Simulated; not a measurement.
# H6OSi2Zn: inputs that go wrong

4 inputs were typed for H6OSi2Zn. Each is run as it stands; the log then has to tell whether the result can be used.

Program: an electronic-structure code, Gaussian basis. Level of theory: the settings change from run to run. These are calculated values, not measurements.

## (1) The geometry

The geometry comes from an earlier relaxation with PBE0-D4 in a triple-zeta def2 set; it is a stationary point, not always the lowest conformer.

SMILES `O[SiH2][SiH2][ZnH]`, 10 atoms, charge 0, spin multiplicity 1.

Atoms are counted from 1 here; the program's logs count them from 0.

Bond lengths: O1–Si2 1.657 Å, O1–H5 0.957 Å, Si2–Si3 2.345 Å, Si2–H6 1.485 Å, Si2–H7 1.494 Å, Si3–Zn4 2.376 Å, Si3–H8 1.494 Å, Si3–H9 1.496 Å, Zn4–H10 1.557 Å. Angles: Si2–O1–H5 117.6°, O1–Si2–Si3 112.9°, O1–Si2–H6 104.8°, O1–Si2–H7 110.7°, Si3–Si2–H6 111.6°, Si3–Si2–H7 108.2°, H6–Si2–H7 108.5°, Si2–Si3–Zn4 114.1°, Si2–Si3–H8 108.7°, Si2–Si3–H9 106.5°, Zn4–Si3–H8 110.5°, Zn4–Si3–H9 110.0°, H8–Si3–H9 106.7°, Si3–Zn4–H10 178.9°.

## (2) Try 1

File in.yaml:

```yaml
crystal:
  periodic: [false, false, false]
  atoms:
    - {symbol: O, position_ang: [-1.884362, 1.378290, 0.355346]}
    - {symbol: Si, position_ang: [-0.370738, 1.371386, -0.502363]}
    - {symbol: Si, position_ang: [0.597876, -0.882008, -0.720248]}
    - {symbol: Zn, position_ang: [0.880333, -2.082781, 1.448680]}
    - {symbol: H, position_ang: [-1.866372, 1.148274, 1.333859]}
    - {symbol: H, position_ang: [-0.697558, 1.993688, -1.893948]}
    - {symbol: H, position_ang: [0.679657, 2.288068, 0.217732]}
    - {symbol: H, position_ang: [-0.295019, -1.721169, -1.699726]}
    - {symbol: H, position_ang: [1.992147, -0.702426, -1.420576]}
    - {symbol: H, position_ang: [1.051290, -2.844978, 2.884397]}
basis:
  gaussian: {orbitals: def2-TZVPP, fitting: {mean_field: cc-pVTZ-jkfit}}
total_charge: 1
magnetization: {spin_polarized: false, initial_magnetization: 1}
hamiltonian: {xc: {name: RPBE}, dispersion: d3bj}
accuracy: high
scf: {lower_state_search: full}
output: {forces: true}
```

The run is started by

```console
dft run in.yaml --threads 4 --pin off --events-out ev --progress --plain --max-ram 10444MiB
```

The program printed:

```text
Functional definition: RPBE
  name "RPBE"
  cite "Hammer, Hansen & Nørskov, Phys. Rev. B 59, 7413 (1999) doi:10.1103/PhysRevB.59.7413"
  cite "Perdew, Burke & Ernzerhof, Phys. Rev. Lett. 77, 3865 (1996) doi:10.1103/PhysRevLett.77.3865"
  parameter kappa = 0.804
  parameter beta = 0.06672455060314922
  exchange = rpbe_x(kappa = kappa, mu = beta*pi^2/3)
  correlation = pbe_c(beta = beta)
Error: <dir> the basis set cc-pVTZ-JKFIT has no functions for Zn
```

It took 0.1 s on 4 threads of Arm Neoverse V1, shared host.

What is wrong: The program refused the input. The fitting set named has no entry for an element of this molecule. Cure: leave the fitting key out, or name a set that covers all elements and suits the basis. The input also asks for charge 1 and multiplicity 2, not those of the species named; set them back first. Its coordinates are also moved off the relaxed structure.

## (3) Try 2

File in.yaml:

```yaml
crystal:
  periodic: [false, false, false]
  atoms:
    - {symbol: O, position_ang: [-1.608867, 1.263057, 0.552126]}
    - {symbol: Si, position_ang: [-0.296373, 1.449454, -0.659429]}
    - {symbol: Si, position_ang: [0.728991, -1.193750, -0.382956]}
    - {symbol: Zn, position_ang: [0.892240, -1.898882, 1.082859]}
    - {symbol: H, position_ang: [-1.885547, 1.165423, 1.158621]}
    - {symbol: H, position_ang: [-0.502941, 1.773894, -1.769930]}
    - {symbol: H, position_ang: [0.326211, 2.175218, 0.295748]}
    - {symbol: H, position_ang: [-0.624766, -1.463412, -1.675797]}
    - {symbol: H, position_ang: [1.866463, -0.783699, -1.399667]}
    - {symbol: H, position_ang: [1.103329, -2.599406, 2.759784]}
basis:
  gaussian: {orbitals: 6-31G}
magnetization: {spin_polarized: true, initial_magnetization: 2}
hamiltonian: {xc: {name: CCSD(T)}}
```

Same command.

The program printed:

```text
Error: YAML parse error: error: line 17 column 19: hamiltonian.xc: no functional is named "CCSD(T)"; the names, which are not case-sensitive, are SVWN5, SPW92, PBE, PBE0, PBEsol, revPBE, revPBE0, RPBE, rPW86-PBE, HSE06, wPBEh, LC-wPBE, HISS, HF, BLYP, B3LYP, B3LYP5, BHLYP, CAM-B3LYP, r2SCAN, r2SCANh, r2SCAN0, r2SCAN50, B97, wB97, wB97X, wB97X-V, B97M-V, wB97M-V, B2PLYP, B2GP-PLYP, PBE0-DH, PBE-QIDH
  --> <input>:17:19
   |
15 |   gaussian: {orbitals: 6-31G}
16 | magnetization: {spin_polarized: true, initial_magnetization: 2}
17 | hamiltonian: {xc: {name: CCSD(T)}}
   |                   ^ hamiltonian.xc: no functional is named "CCSD(T)"; the names, which are not case-sensitive, are SVWN5, SPW92, PBE, PBE0, PBEsol, revPBE, revPBE0, RPBE, rPW86-PBE, HSE06, wPBEh, LC-wPBE, HISS, HF, BLYP, B3LYP, B3LYP5, BHLYP, CAM-B3LYP, r2SCAN, r2SCANh, r2SCAN0, r2SCAN50, B97, wB97, wB97X, wB97X-V, B97M-V, wB97M-V, B2PLYP, B2GP-PLYP, PBE0-DH, PBE-QIDH
```

It took 0.05 s on 4 threads of Arm Neoverse V1, shared host.

What is wrong: The program refused the input. The method's name isn't one that the program takes here. It also asks for charge 0 and multiplicity 3, another species or state than the molecule above. Its coordinates are also moved off the relaxed structure. Fix: set xc to hf, put the coupled-cluster method under correlation, and drop any dispersion key, and set charge and spin to those of the species named.

## (4) Try 3

File in.yaml:

```yaml
crystal:
  periodic: [false, false, false]
  atoms:
    - {symbol: O, position_ang: [-1.794630, 1.312657, 0.338425]}
    - {symbol: Si, position_ang: [-0.353084, 1.306082, -0.478441]}
    - {symbol: Si, position_ang: [0.569406, -0.840008, -0.685951]}
    - {symbol: Zn, position_ang: [0.838412, -1.983601, 1.379695]}
    - {symbol: H, position_ang: [-1.777497, 1.093595, 1.270342]}
    - {symbol: H, position_ang: [-0.664341, 1.898750, -1.803760]}
    - {symbol: H, position_ang: [0.647293, 2.179113, 0.207363]}
    - {symbol: H, position_ang: [1.947283, -0.368977, -1.302930]}
    - {symbol: H, position_ang: [1.897283, -0.668977, -1.352930]}
    - {symbol: H, position_ang: [1.001229, -2.709503, 2.747045]}
basis:
  gaussian: {orbitals: pcseg-2, point_charges: [{charge: 1.00, position_ang: [4.509, 0.240, -0.924]}]}
hamiltonian: {xc: {name: RPBE}}
scf: {lower_state_search: full}
```

Launched as before.

The program printed (excerpt; [...] marks lines left out):

```text
Functional definition: RPBE
  name "RPBE"
  cite "Hammer, Hansen & Nørskov, Phys. Rev. B 59, 7413 (1999) doi:10.1103/PhysRevB.59.7413"
  cite "Perdew, Burke & Ernzerhof, Phys. Rev. Lett. 77, 3865 (1996) doi:10.1103/PhysRevLett.77.3865"
[...]
1435 factors; their error is unknown
[...]
mean field -66304.07999154 eV, -2436.6299971695 hartree, gradient 4.9e-5 eV, S^2 0.000000; 2 other end points of the search recorded, 0 dependent functions left out
reference -66304.08004821 eV, -2436.6299992520 hartree; 36, 36 occupied and 202, 202 virtual orbitals, 1435 factors
Total energy: -66304.08004821 eV, -2436.6299992520 hartree
```

Run time: 6.5 s. Hardware: 4 threads of Arm Neoverse V1, shared host.

Diagnosis: It ended without an error, which proves nothing about the input. One atom was put on top of another. The shortest distance is 0.31 Å (H8–H9), against 0.96 Å in the relaxed molecule. Its energy is no property of the relaxed molecule. Fix: restore the atom's position, and remove the point charge.

## (5) Try 4

File in.yaml:

```yaml
crystal:
  periodic: [false, false, false]
  atoms:
    - {symbol: O, position_ang: [-1.799695, 1.301154, 0.353706]}
    - {symbol: Si, position_ang: [-0.330655, 1.328829, -0.521863]}
    - {symbol: Si, position_ang: [0.577027, -0.850158, -0.716574]}
    - {symbol: Zn, position_ang: [0.775541, -1.943829, 1.374644]}
    - {symbol: H, position_ang: [-1.760744, 1.103512, 1.263662]}
    - {symbol: H, position_ang: [-0.608487, 1.944944, -1.763536]}
    - {symbol: H, position_ang: [0.661362, 2.125198, 0.226074]}
    - {symbol: H, position_ang: [-0.204678, -1.596670, -1.589771]}
    - {symbol: H, position_ang: [1.926456, -0.675237, -1.289109]}
    - {symbol: H, position_ang: [1.000936, -2.701487, 2.741798]}
basis:
  gaussian: {orbitals: def2-TZVPP, final_grid: {core_spheres: 8, valence_spheres: 7, degree: 23}}
hamiltonian: {xc: {name: SVWN5}}
smearing: {width: 0.1}
```

Same command.

The program printed:

```text
Error: YAML parse error: error: line 17 column 1: unknown field `smearing`, expected one of crystal, accuracy, basis, kpoints, hamiltonian, magnetization, projection, total_charge, correlation, batch, efield, external_charges, scf, relax, neb, saddle, md, ramp, phonons, dielectric, real_time, elastic, magnetic_configurations, gw, evaluate, workflow, output, checkpoint, execution
  --> <input>:17:1
   |
15 |   gaussian: {orbitals: def2-TZVPP, final_grid: {core_spheres: 8, …
16 | hamiltonian: {xc: {name: SVWN5}}
17 | smearing: {width: 0.1}
   | ^ unknown field `smearing`, expected one of crystal, accuracy, basis, kpoints, hamiltonian, magnetization, projection, total_charge, correlation, batch, efield, external_charges, scf, relax, neb, saddle, md, ramp, phonons, dielectric, real_time, elastic, magnetic_configurations, gw, evaluate, workflow, output, checkpoint, execution
```

It took 0.05 s on 4 threads of Arm Neoverse V1, shared host.

Diagnosis: Refused before any calculation. The input holds a key that doesn't belong there. Its coordinates are also moved off the relaxed structure. Cure: remove the key, or spell it as the input reference has it.

## (6) Summary

| try | level | ended | cause | time |
| --- | --- | --- | --- | --- |
| 1 | RPBE/def2-TZVPP | refused | the fitting set named has no entry for an element of this molecule | 0.1 s |
| 2 | CCSD(T)/6-31G | refused | the method's name isn't one that the program takes here | 0.05 s |
| 3 | RPBE/pcseg-2 | converged | one atom was put on top of another | 6.5 s |
| 4 | SVWN5/def2-TZVPP | refused | the input holds a key that doesn't belong there | 0.05 s |

In words: 3 refused, 1 converged. A refusal costs next to no computing time. The dangerous case is the input that converges on a wrong geometry, charge, spin, basis or grid: often only a look at the input shows it.
